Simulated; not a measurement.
# SnSe2: sliding across a plane

This session takes SnSe2 and sets out to slide the crystal rigidly across a (1 0 0) plane.

The COD entry's cell or inner coordinates are ideal or old and differ from later refinements, so a difference from it is no clean test against experiment.

Computed with an electronic-structure code (DFT PBE+D3(BJ), scalar-relativistic, plane waves, PAW, unless a step's input says otherwise).

## 1. The structure to begin with

The structure is trigonal, space group P-3m1 (No. 164). The conventional cell has a = 3.811 Å, b = 3.811 Å, c = 6.137 Å, α = 90.00°, β = 90.00°, γ = 120.00°. Sn (site symmetry -3m) has 6 Se at 2.68 Å in its first shell of neighbours. Se (site symmetry 3m) has 3 Sn at 2.68 Å in its first shell of neighbours.

As a file:

```cif
data_structure
_symmetry_space_group_name_H-M 'P-3m1'
_symmetry_Int_Tables_number 164
_cell_length_a 3.8110
_cell_length_b 3.8110
_cell_length_c 6.1370
_cell_angle_alpha 90.000
_cell_angle_beta 90.000
_cell_angle_gamma 120.000
_cell_volume 77.19
loop_
_atom_site_label
_atom_site_type_symbol
_atom_site_symmetry_multiplicity
_atom_site_Wyckoff_symbol
_atom_site_fract_x
_atom_site_fract_y
_atom_site_fract_z
_atom_site_occupancy
Sn1 Sn 1 a 0.00000 0.00000 0.00000 1
Se1 Se 2 d 0.66667 0.33333 0.25000 1
```

The cell is taken as given, not relaxed at this level.

## 2. Zero of the scan

input.yaml

```yaml
crystal:
  lattice:
    - [1.9054993908, -3.3004217586, 0.0]
    - [0.0, 0.0, -6.137]
    - [11.4329963447, 6.6008435173, 0.0]
  atoms:
    - { symbol: Sn, position: [0.0, 0.0, 0.0] }
    - { symbol: Sn, position: [0.5, 0.0, 0.25] }
    - { symbol: Sn, position: [0.0, 0.0, 0.5] }
    - { symbol: Sn, position: [0.5, 0.0, 0.75] }
    - { symbol: Se, position: [0.5, 0.75, 0.0833333333] }
    - { symbol: Se, position: [0.0, 0.75, 0.3333333333] }
    - { symbol: Se, position: [0.5, 0.75, 0.5833333333] }
    - { symbol: Se, position: [0.0, 0.75, 0.8333333333] }
    - { symbol: Se, position: [0.0, 0.25, 0.1666666667] }
    - { symbol: Se, position: [0.5, 0.25, 0.4166666667] }
    - { symbol: Se, position: [0.0, 0.25, 0.6666666667] }
    - { symbol: Se, position: [0.5, 0.25, 0.9166666667] }
basis:
  ecutwfc: 420
kpoints:
  mp_grid: { grid: [7, 5, 2] }
hamiltonian:
  xc: pbe
  dispersion: d3bj
scf:
  occupations: { method: gaussian, width: 0.05 }
output:
  forces: true
  stress: true
  eigenvalues: true
  write_density: true
  write_potential: true
  elf: true
  volumetric_format: npy
```

The run is started by

```
> dft run input.yaml --threads 2 --pin off --max-ram 5120MiB --backend cpu --events-out ev --progress --plain --runs-dir out
```

The log of the run:

```text
Warning: RAYON_NUM_THREADS=2 ignored (pool sized by the plan → 2); use --threads N
Engine: dft, aarch64-unknown-linux-gnu
Pseudopotentials: kind: paw
Pseudopotential: Sn, paw, valence charge 14, recommended cutoff 420 eV (normal), Sn.paw
Pseudopotential: Se, paw, valence charge 16, recommended cutoff 420 eV (normal), Se.paw
Functional definition: PBE
  parameter kappa = 0.804
  parameter beta = 0.06672455060314922
  exchange = pbe_x(kappa = kappa, mu = beta*pi^2/3)
  correlation = pbe_c(beta = beta)
Crystal: 12 atoms, lattice volume = 308.762 Å³
Basis set: ecut = 420 eV, 6033 PW (Γ), exchange–correlation on 54×90×180 points (8 copies of the dense FFT grid, shifted against one another)
Bands: 111, of which v1, the nominal top of the filled ones, is band 92 counted from 1 (91 counted from 0)
Symmetry: 16 space group operations
Space group: P-3m1 (ITA 164), of the structure as read, at distance tolerance 6.8e-5 Å
k-points: 24 of 70
Non-local potential: Sn, projectors of the file, l = 0: 2, l = 1: 2, l = 2: 2, l = 3: 2
Non-local potential: Se, projectors of the file, l = 0: 2, l = 1: 2, l = 2: 3, l = 3: 1
PAW form: soft (Blöchl's): semilocal exchange-correlation on the pseudo side does not see the compensation charge
PAW one-centre angular grid: Sn, 590 points (default); XC on 64 Gauss nodes
PAW one-centre angular grid: Se, 590 points (default); XC on 64 Gauss nodes
Initial density: superposition of atomic densities (neutral atoms: chi_scale 0, normalization atom), corrected by the library's trained network
Initial wavefunctions: pseudopotential atomic-orbital guess
Functional: x = pbe(κ = 0.804, μ = 0.2195149727645171), c = pbe(β = 0.06672455060314922)
SCF iter   1: F=—  HF=-67857.467198 eV  |F-HF|=—  |Δ(HF+E_count)|=         —  Δρ=1.49e-3  dr2=9.08e-3  ethr=1.77e-3  ⟨swp⟩=6.0  Hψ=9856  notcnv=0  defer=32
preconditioner: auto → Resta (q_TF=auto, 2.503 Å⁻¹)  ε∞=2.8  [insulator: Δε(μ)=0.776 eV  Ē_g=16.097 eV  σ=0.050 eV  W_gap=1.00  n_scr=84 (ndim 8)  ℏωp=21.6 eV  f_vac=0.077  D(μ)=0.00/eV (n_scr^D=0)  ε∞_Penn≈2.8]
SCF iter   2: F=—  HF=-67857.462290 eV  |F-HF|=—  |Δ(HF+E_count)|=   4.91e-3  Δρ=7.14e-4  dr2=1.05e-3  ethr=4.94e-6  ⟨swp⟩=2.0  Hψ=5275  notcnv=0  defer=162
SCF iter   3: F=—  HF=-67857.462765 eV  |F-HF|=—  |Δ(HF+E_count)|=   4.75e-4  Δρ=2.98e-4  dr2=1.34e-4  ethr=5.73e-7  ⟨swp⟩=2.0  Hψ=4514  notcnv=0  defer=162
SCF iter   4: F=—  HF=-67857.462861 eV  |F-HF|=—  |Δ(HF+E_count)|=   9.55e-5  Δρ=1.09e-4  dr2=2.05e-5  ethr=7.29e-8  ⟨swp⟩=2.0  Hψ=4476  notcnv=0  defer=162
SCF iter   5: F=—  HF=-67857.462698 eV  |F-HF|=—  |Δ(HF+E_count)|=   1.63e-4  Δρ=1.74e-5  dr2=9.48e-7  ethr=1.11e-8  ⟨swp⟩=2.0  Hψ=3074  notcnv=0  defer=162
SCF iter   6: F=—  HF=-67857.462699 eV  |F-HF|=—  |Δ(HF+E_count)|=   9.90e-7  Δρ=5.95e-6  dr2=1.42e-7  ethr=5.43e-11  ⟨swp⟩=14.8  Hψ=24532  notcnv=0
SCF iter   7: F=-67857.462699 eV  HF=-67857.462699 eV  |F-HF|=7.80e-9  |Δ(HF+E_count)|=   1.59e-7  Δρ=1.70e-6  dr2=7.64e-9  ethr=5.43e-11  ⟨swp⟩=8.7  Hψ=15297  notcnv=0
SCF 1 converged in 7 iterations: F = -67857.462699 eV  dr2 = 7.64e-9
SCF converged after 7 iterations
Free energy (F): -67857.462699 eV
Harris-Foulkes:  -67857.462699 eV  (|F-HF|=7.80e-9)
Internal energy: -67857.462699 eV  (E = F + TS)
E sigma→0 (E₀):  -67857.462699 eV
Fermi energy:    8.528230 eV
--- Per-component energies (eV) ---
  E_band       = -3430.850655
  E_kinetic    = 1706.196154
  E_local      = -24348.441002  (includes V_loc(G=0)·N_el)
  E_nonlocal   = -4889.919929
  E_hartree    = 12484.850691
  E_xc         = -2361.856081
  E_vxc        = -1168.787536  (∫ρ·V_xc dr)
  E_paw        = -31855.310915  (= ΣΔE_a)
  E_vpaw       = 300.406077  (= ΣTr[D̂ρ^β])
  E_aug_tail   = -0.004897  (compensation charges beyond the density's cutoff)
  E_ewald      = -18588.644403
  E_disp       = -4.332317  (pairwise vdW)
  E_smearing   = -0.000000  (= −TS)
  E_closure    = -0.000000  (closes the sum)
  Σ components = -67857.462699   (vs F -67857.462699, Δ=0.00e0)
--- Forces (eV/Å), atoms counted from 1 ---
  atom   1  Sn     0.00000000     0.00000000     0.00000000
  atom   2  Sn     0.00000000     0.00000000     0.00000000
  atom   3  Sn     0.00000000     0.00000000     0.00000000
  atom   4  Sn    -0.00000000    -0.00000000     0.00000000
  atom   5  Se     0.00130354     0.00075260     0.73062219
  atom   6  Se     0.00130354     0.00075260     0.73062219
  atom   7  Se     0.00130354     0.00075260     0.73062219
  atom   8  Se     0.00130354     0.00075260     0.73062219
  atom   9  Se    -0.00130354    -0.00075260    -0.73062219
  atom  10  Se    -0.00130354    -0.00075260    -0.73062219
  atom  11  Se    -0.00130354    -0.00075260    -0.73062219
  atom  12  Se    -0.00130354    -0.00075260    -0.73062219
  max |Σ_I F_I| component: 5.55e-16 eV/Å
--- Stress (GPa, compression-positive) ---
        2.513023      -0.016829       0.009220
       -0.016829       2.532456       0.005323
        0.009220       0.005323       3.828127
  P = ⅓ Tr σ = 2.9579 GPa (29.579 kbar)
--- Band table (eV; the first three rows and the last of 24) ---
  k-point 0: bands = ["-38.6837", "-38.6837", "-38.6837", "-38.6837", "-38.6837", "-38.6837", "-38.6837", "-38.6837", "-38.6837", "-38.6836", "-38.6834", "-38.6834", "-38.6834", "-38.6834", "-38.6831", "-38.6831", "-38.6500", "-38.6499", "-38.6499", "-38.6499", "-38.6496", "-38.6496", "-38.6496", "-38.6496", "-38.6495", "-38.6495", "-38.6495", "-38.6493", "-38.6490", "-38.6490", "-38.6490", "-38.6489", "-38.6364", "-38.6362", "-38.6362", "-38.6362", "-38.6360", "-38.6360", "-38.6360", "-38.6359", "-13.2089", "-13.1773", "-13.1773", "-13.1487", "-13.1487", "-13.1333", "-13.1333", "-13.1280", "-13.1193", "-13.1100", "-13.1094", "-13.1094", "-13.0960", "-13.0957", "-13.0914", "-13.0914", "-13.0890", "-13.0890", "-13.0731", "-13.0721", "-5.8677", "-5.2679", "-5.2679", "-4.2153", "-4.1059", "-3.7696", "-3.7696", "-3.6654", "0.9140", "1.9167", "1.9167", "2.0277", "3.6492", "4.5245", "4.5245", "5.1945", "5.4562", "5.7742", "5.7742", "6.1437", "6.1437", "6.8940", "7.4314", "7.4316", "7.7297", "7.7300", "7.8118", "7.8918", "7.8918", "7.9844", "7.9844", "8.0949", "9.2007", "9.2758", "10.1142", "10.1142", "11.0826", "11.9074", "12.0690", "12.0690", "12.7632", "12.7633", "13.5217", "13.5217", "13.5476", "13.5768", "13.8224", "13.8224", "14.7140", "14.7140", "15.3467"]
  k-point 1: bands = ["-38.6837", "-38.6837", "-38.6837", "-38.6837", "-38.6837", "-38.6837", "-38.6836", "-38.6836", "-38.6836", "-38.6836", "-38.6836", "-38.6836", "-38.6832", "-38.6832", "-38.6832", "-38.6832", "-38.6499", "-38.6499", "-38.6499", "-38.6499", "-38.6496", "-38.6496", "-38.6496", "-38.6496", "-38.6495", "-38.6495", "-38.6493", "-38.6493", "-38.6490", "-38.6490", "-38.6489", "-38.6489", "-38.6363", "-38.6363", "-38.6361", "-38.6361", "-38.6361", "-38.6361", "-38.6360", "-38.6360", "-13.1995", "-13.1995", "-13.1564", "-13.1564", "-13.1433", "-13.1433", "-13.1286", "-13.1286", "-13.1165", "-13.1165", "-13.1058", "-13.1058", "-13.0993", "-13.0993", "-13.0947", "-13.0947", "-13.0785", "-13.0785", "-13.0779", "-13.0779", "-5.7118", "-5.7118", "-4.6417", "-4.6417", "-4.0054", "-4.0054", "-3.6063", "-3.6063", "1.2927", "1.2927", "2.0548", "2.0548", "3.8858", "3.8858", "5.1487", "5.1487", "5.6364", "5.6364", "6.0053", "6.0053", "6.8598", "6.8598", "6.9823", "6.9823", "7.3281", "7.3281", "7.8691", "7.8691", "7.9773", "7.9773", "8.1092", "8.1092", "9.4723", "9.4723", "10.2222", "10.2222", "11.7645", "11.7645", "12.0378", "12.0378", "12.5668", "12.5668", "13.0640", "13.0640", "13.6103", "13.6103", "13.7605", "13.7605", "15.0289", "15.0289", "15.7955"]
  k-point 2: bands = ["-38.6837", "-38.6837", "-38.6837", "-38.6837", "-38.6837", "-38.6837", "-38.6837", "-38.6837", "-38.6837", "-38.6836", "-38.6834", "-38.6834", "-38.6834", "-38.6834", "-38.6831", "-38.6831", "-38.6499", "-38.6499", "-38.6498", "-38.6498", "-38.6496", "-38.6495", "-38.6495", "-38.6495", "-38.6495", "-38.6495", "-38.6495", "-38.6493", "-38.6490", "-38.6490", "-38.6490", "-38.6490", "-38.6364", "-38.6362", "-38.6362", "-38.6362", "-38.6361", "-38.6361", "-38.6360", "-38.6359", "-13.2090", "-13.1773", "-13.1773", "-13.1487", "-13.1487", "-13.1333", "-13.1333", "-13.1280", "-13.1193", "-13.1100", "-13.1094", "-13.1094", "-13.0960", "-13.0957", "-13.0914", "-13.0914", "-13.0890", "-13.0890", "-13.0730", "-13.0721", "-5.8141", "-5.2184", "-5.2176", "-4.2203", "-4.1855", "-3.8614", "-3.8586", "-3.6882", "0.8648", "1.9255", "2.0767", "2.3019", "3.4742", "4.3932", "4.8803", "5.4456", "5.5096", "5.7825", "5.8057", "6.1650", "6.2189", "7.1948", "7.2268", "7.3910", "7.3912", "7.3992", "7.6755", "7.7915", "7.7918", "7.8282", "7.8845", "7.9482", "9.0067", "9.7266", "9.8688", "10.2443", "11.0875", "12.0472", "12.0781", "12.4448", "12.6651", "12.6652", "13.4645", "13.4656", "13.7844", "13.7906", "13.8543", "14.4407", "14.4418", "14.5116", "14.9270"]
  k-point 23: bands = ["-38.6837", "-38.6837", "-38.6836", "-38.6836", "-38.6836", "-38.6836", "-38.6835", "-38.6835", "-38.6832", "-38.6832", "-38.6832", "-38.6832", "-38.6832", "-38.6832", "-38.6831", "-38.6831", "-38.6498", "-38.6498", "-38.6498", "-38.6497", "-38.6497", "-38.6496", "-38.6496", "-38.6496", "-38.6494", "-38.6494", "-38.6494", "-38.6494", "-38.6493", "-38.6493", "-38.6493", "-38.6493", "-38.6360", "-38.6360", "-38.6360", "-38.6360", "-38.6359", "-38.6359", "-38.6359", "-38.6359", "-13.1979", "-13.1979", "-13.1970", "-13.1970", "-13.1405", "-13.1405", "-13.1324", "-13.1324", "-13.1145", "-13.1145", "-13.1116", "-13.1116", "-13.0825", "-13.0825", "-13.0789", "-13.0789", "-13.0742", "-13.0741", "-13.0741", "-13.0741", "-4.4351", "-4.4343", "-4.0120", "-4.0116", "-3.7317", "-3.7269", "-3.6917", "-3.6909", "0.7826", "0.7874", "1.1267", "1.2030", "3.4446", "3.4604", "3.5450", "3.7254", "4.5941", "4.6103", "5.2613", "5.3789", "5.4217", "5.4359", "5.7786", "6.0480", "7.0109", "7.2814", "7.3017", "7.3056", "7.5882", "7.6168", "7.7088", "7.7159", "9.3444", "9.6407", "9.7987", "9.8227", "12.4787", "12.8546", "12.8731", "12.9312", "13.3305", "13.3674", "13.4083", "13.6025", "13.8811", "13.8846", "14.0117", "14.0948", "14.3819", "14.4809", "14.6123"]
```

It took 43 s on 2 threads of Arm Neoverse V1, shared host; peak memory 1 GiB.

Density in a lattice plane of the grid's cell (edges 6.14 and 13.20 Å, at 0.000 of the third edge), which holds Sn and Se.

Values in e/Å³, 12 rows by 6 columns:
```
 0.37  0.13  0.04  0.03  0.28  0.46
 0.12  0.04  0.02  0.10  6.27  6.07
 0.11  0.30  0.26  0.05  0.26  0.30
 0.12  5.93  6.13  0.10  0.02  0.04
 0.35  0.45  0.27  0.03  0.04  0.13
16.02  0.43  0.03  0.01  0.03  0.43
 0.35  0.13  0.04  0.03  0.27  0.45
 0.12  0.04  0.02  0.10  6.13  5.93
 0.11  0.30  0.26  0.05  0.26  0.30
 0.12  6.07  6.27  0.10  0.02  0.04
 0.37  0.46  0.28  0.03  0.04  0.13
16.80  0.44  0.03  0.01  0.03  0.44
```
Columns run along the first of these edges and rows up along the second, over one cell in 6 and 12 even steps from the bottom left corner. Atoms in the plane (fractional): Sn at (0.00, 0.00), Sn at (0.00, 0.50), Se at (0.75, 0.33), Se at (0.75, 0.83), Se at (0.25, 0.17), Se at (0.25, 0.67).

ELF in the same plane.

Ten even steps from ' ' (0.00) to '@' (0.86):
```
..--::..      ..--==--::
--::..      ..%%@@@@@@**
--          ++@@%%::**##
::    ..    ==@@@@++%%##
..--##%%%%==  ==%%%%##--
::##%%++@@@@==    ..    
--##**::%%@@++          
--**@@@@@@%%..      ..::
::::--==--..      ..::--
    --..          ..--  
::--::..      ..--==--::
--::..      ..%%@@@@@@**
--          ++@@%%::**##
::    ..    ==@@@@++%%##
..--##%%%%==  ==%%%%##--
::##%%++@@@@==    ..    
--##**::%%@@++          
--**@@@@@@%%..      ..::
..::--==--..      ..::--
    --..          ..--  
```
Columns run along the first of these edges and rows up along the second, over one cell in 12 and 20 even steps from the bottom left corner. Atoms in the plane (fractional): Sn at (0.00, 0.00), Sn at (0.00, 0.50), Se at (0.75, 0.33), Se at (0.75, 0.83), Se at (0.25, 0.17), Se at (0.25, 0.67).

Both are smooth fields of the valence electrons: close to the nuclei they are not physical.

The highest ELF values outside the cores: 0.87 beside Se, off the lines to its neighbours, 0.8 Å from Se; 0.81 on the Se–Sn line, 0.9 Å from Se; 0.80 in the shell around Se, 0.8 Å from Se.

The cell is repeated 4 times, 12 atoms in all. The reference gives a free energy of -67857.4627 eV, pressure 2.96 GPa, largest force 0.731 eV/Å and gap on the mesh 0.76 eV.

## 3. Next: sliding across a plane

The cut lies on the cell's a–b face, a (1 0 0) plane of area 23.39 Å², between layers 1.10 Å apart (Se below, Se above); the cell is 13.2 Å thick. The cut runs through bonds; the cell's widest gap between layers lies elsewhere, and sliding there would cost far less. Vector c is tilted by f times 1·a + 0·b (length 3.811 Å) with the atoms' Cartesian places fixed: one unrelaxed fault per cell.

[end of part 1 of 3]
